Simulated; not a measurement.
# PIr2 (Fm-3m): relaxations under a series of pressures from a Python script

How does PIr2 (Fm-3m) give way under pressure? Wanted for PIr2 (Fm-3m): relaxations under a series of pressures.

The COD entry's cell or inner coordinates are ideal or old and differ from later refinements, so a difference from it is no clean test against experiment.

All numbers are computed with an electronic-structure code through its Python package. Level of theory: DFT PBEsol+D3(BJ) with three-body term, plane waves, PAW.

## Step 1: The system

It takes space group Fm-3m (No. 225, cubic). The conventional cell has a = 5.535 Å, b = 5.535 Å, c = 5.535 Å, α = 90.00°, β = 90.00°, γ = 90.00°. Around P (site symmetry m-3m) lie 8 Ir at 2.40 Å. Ir (site symmetry -43m) is surrounded by 4 P at 2.40 Å.

No structure file is read: the coordinates are typed or built in the script.

## Step 2: The code

Input file run_compress.py:

```python
"""Cell of PIr2 under pressure."""

import warnings

import dft as az
import numpy as np
import pandas as pd

def edges_and_angles(cell):
    cell = np.asarray(cell)
    a, b, c = np.linalg.norm(cell, axis=1)
    cosines = cell[1] @ cell[2] / (b * c), cell[0] @ cell[2] / (a * c), cell[0] @ cell[1] / (a * b)
    return (a, b, c, *np.degrees(np.arccos(cosines)))


def main() -> None:
    warnings.simplefilter("ignore", az.DeckWarning)

    system = (
        az.Lattice.fcc(5.535)
        .space_group(225)
        .atom("P", (0.0, 0.0, 0.0))
        .atom("Ir", (0.25, 0.75, 0.75))
        .primitive()
    )

    setup = (
        system.calculation()
        .basis(510)
        .functional("PBEsol", dispersion="d3bjatm")
        .kpoints(8, 8, 8)  # sampling of the Brillouin zone
        .occupations("Fermi-Dirac")  # smearing steadies the SCF of a metal
    )

    # H = F + PV, with 1 GPa A^3 = 1/160.21766 eV
    rows = []
    for pressure in [-2, 0, 2, 5, 10]:
        result = setup.relax(cell=True, pressure=pressure).run(threads=1)
        cell = result.lattice.cell_ang
        n_atoms = len(result.lattice.sites)
        volume = abs(np.linalg.det(cell)) / n_atoms
        enthalpy = result.report["free_energy_ev"] / n_atoms + pressure * volume / 160.21766
        rows.append((pressure, volume, enthalpy, *edges_and_angles(cell)))
        print(f"{pressure} GPa done: {volume:.4f} A^3/atom")

    table = pd.DataFrame(rows, columns=["P_GPa", "V_A3_atom", "H_eV_atom", "a", "b", "c", "alpha", "beta", "gamma"])
    print(table.round(4).to_string(index=False))
    p, v = np.array([row[0] for row in rows], float), np.array([row[1] for row in rows])
    print("mean bulk modulus between rows (GPa):", np.round(-np.diff(p) / np.diff(np.log(v)), 1))


if __name__ == "__main__":
    main()
```

## Step 3: The input behind the calls

The engine receives this input (first run):

```yaml
crystal:
  lattice:
    bravais: fcc
    a: 5.535
  space_group: 225
  atoms:
    - { symbol: P, position: [0.0, 0.0, 0.0] }
    - { symbol: Ir, position: [0.25, 0.75, 0.75] }
  reduce_to_primitive: true
basis:
  ecutwfc: 510.0
kpoints:
  mp_grid:
    grid: [8, 8, 8]
hamiltonian:
  xc: pbesol
  dispersion: d3bjatm
scf:
  occupations:
    method: fermi_dirac
relax:
  cell:
    p_target: -2.0
```

## Step 4: Launch

The run is started by

```
$ python run_compress.py
```

The program printed:

```text
-2 GPa done: 13.9681 A^3/atom
0 GPa done: 13.8789 A^3/atom
2 GPa done: 13.7943 A^3/atom
5 GPa done: 13.6730 A^3/atom
10 GPa done: 13.4831 A^3/atom
 P_GPa  V_A3_atom  H_eV_atom      a      b      c  alpha  beta  gamma
    -2    13.9681 -8113.8551 3.8987 3.8987 3.8987   60.0  60.0   60.0
     0    13.8789 -8113.6813 3.8904 3.8904 3.8904   60.0  60.0   60.0
     2    13.7943 -8113.5085 3.8825 3.8825 3.8825   60.0  60.0   60.0
     5    13.6730 -8113.2514 3.8711 3.8711 3.8711   60.0  60.0   60.0
    10    13.4831 -8112.8277 3.8531 3.8531 3.8531   60.0  60.0   60.0
mean bulk modulus between rows (GPa): [312.3 327.1 339.5 357.6]
```

Wall time 32 s (1 thread of Intel Xeon Platinum 8488C (Sapphire Rapids), shared host); peak memory 0.5 GiB.

## Step 5: Run by run

One row for each of the 5 runs:

| run | pressure asked (GPa) | energy from run 2 (meV/atom) | final volume (Å³/atom) | pressure (GPa) | SCF cycles in all | CPU time (s) |
| --- | --- | --- | --- | --- | --- | --- |
| 1 | -2 | 0.57 | 13.97 | -2.03 | 25 | 5.3 |
| 2 | 0 | 0.00 | 13.88 | 0.00 | 31 | 6.4 |
| 3 | 2 | 0.52 | 13.79 | 1.99 | 32 | 6.4 |
| 4 | 5 | 3.16 | 13.67 | 4.99 | 32 | 6.4 |
| 5 | 10 | 11.99 | 13.48 | 9.99 | 32 | 6.5 |

Energies are free energies F = E - TS of the smeared occupations. 

## Step 6: How the relaxation of run 1 went

The steps of the relaxation:

| step | energy from step 1 (eV/cell) | largest force component (eV/Å) | pressure (GPa) | volume (Å³) |
| --- | --- | --- | --- | --- |
| 1 | 0.0000 | 0.0000 | -5.55 | 42.39 |
| 2 | -0.0133 | 0.0000 | -0.65 | 41.72 |
| 3 | -0.0117 | 0.0000 | -2.03 | 41.90 |
| 4 | -0.0116 | 0.0000 | -2.03 | 41.90 |

Step 1 is the start. Step 4 repeats the geometry before it on a plane-wave basis chosen anew for that cell, so its energy need not be comparable with the rows above.

Lengths and angles in the start's conventional setting:

«Before» is this run's own start.

|  | before | after | change |
| --- | --- | --- | --- |
| a (Å) | 5.535 | 5.514 | -0.4 % |
| b (Å) | 5.535 | 5.514 | -0.4 % |
| c (Å) | 5.535 | 5.514 | -0.4 % |
| volume (Å³/atom) | 14.13 | 13.97 | -1.2 % |
| shortest distance (Å) | 2.397 | 2.387 | -0.4 % |
| space group (0.01 Å) | Fm-3m | Fm-3m | same |

Forces and stress were held to the start's 48 operations: a distortion of lower symmetry was not tested.

Under a set pressure the enthalpy E + pV is minimised, so E itself may rise.

## Step 7: Path of the relaxation of run 5

Step by step:

| step | energy from step 1 (eV/cell) | largest force component (eV/Å) | pressure (GPa) | volume (Å³) |
| --- | --- | --- | --- | --- |
| 1 | 0.0000 | 0.0000 | -5.55 | 42.39 |
| 2 | 0.1081 | 0.0000 | 19.27 | 39.50 |
| 3 | 0.0172 | 0.0000 | 9.23 | 40.53 |
| 4 | 0.0223 | 0.0000 | 9.99 | 40.45 |
| 5 | 0.0226 | 0.0000 | 9.99 | 40.45 |

Step 1 is the start. Step 5 repeats the geometry before it on a plane-wave basis chosen anew for that cell, so its energy need not be comparable with the rows above.

Lengths and angles in the start's conventional setting:

«Before» is this run's own start.

|  | before | after | change |
| --- | --- | --- | --- |
| a (Å) | 5.535 | 5.449 | -1.6 % |
| b (Å) | 5.535 | 5.449 | -1.6 % |
| c (Å) | 5.535 | 5.449 | -1.6 % |
| volume (Å³/atom) | 14.13 | 13.48 | -4.6 % |
| shortest distance (Å) | 2.397 | 2.360 | -1.6 % |
| space group (0.01 Å) | Fm-3m | Fm-3m | same |

Forces and stress were held to the start's 48 operations: a distortion of lower symmetry was not tested.

Under a set pressure the enthalpy E + pV is minimised, so E itself may rise.

## Step 8: What came out

| quantity | value |
| --- | --- |
| bulk modulus between neighbouring pressures | 312.3 to 357.6 GPa |
| runs compared | 5 |
| range of energy | 11.99 meV/atom |

In words: The crystal stiffens as it is compressed. The volume falls from 13.97 Å³ an atom at -2 GPa to 13.48 at 10 GPa, by 3.5 %. Between -2 and 0 GPa, -V dP/dV is about 312 GPa, a mean over that step. In run 1, over 2 moves the cell shrank by 1.2 % in volume under the -2 GPa asked, and the space group stayed Fm-3m. In run 5, over 3 moves the cell shrank by 4.6 % in volume under the 10 GPa asked, and the space group stayed Fm-3m. Caveats:
- At a fixed pressure a relaxation lowers the enthalpy F + PV, while F alone can rise.
- The mesh is modest for a metal, so energies can be off by several to tens of meV an atom and pressures by half a GPa or more; differences at equal mesh fare better.
- Edges and angles are those of the cell as typed, here a primitive one, not of the conventional cell.
- Of the deposited cell: the entry's cell lengths or inner coordinates differ somewhat from later room-temperature determinations.
- Spin-orbit coupling, which matters for elements this heavy, is left out.
- Symmetry can't fall along the series, so a phase of lower symmetry is not reached.
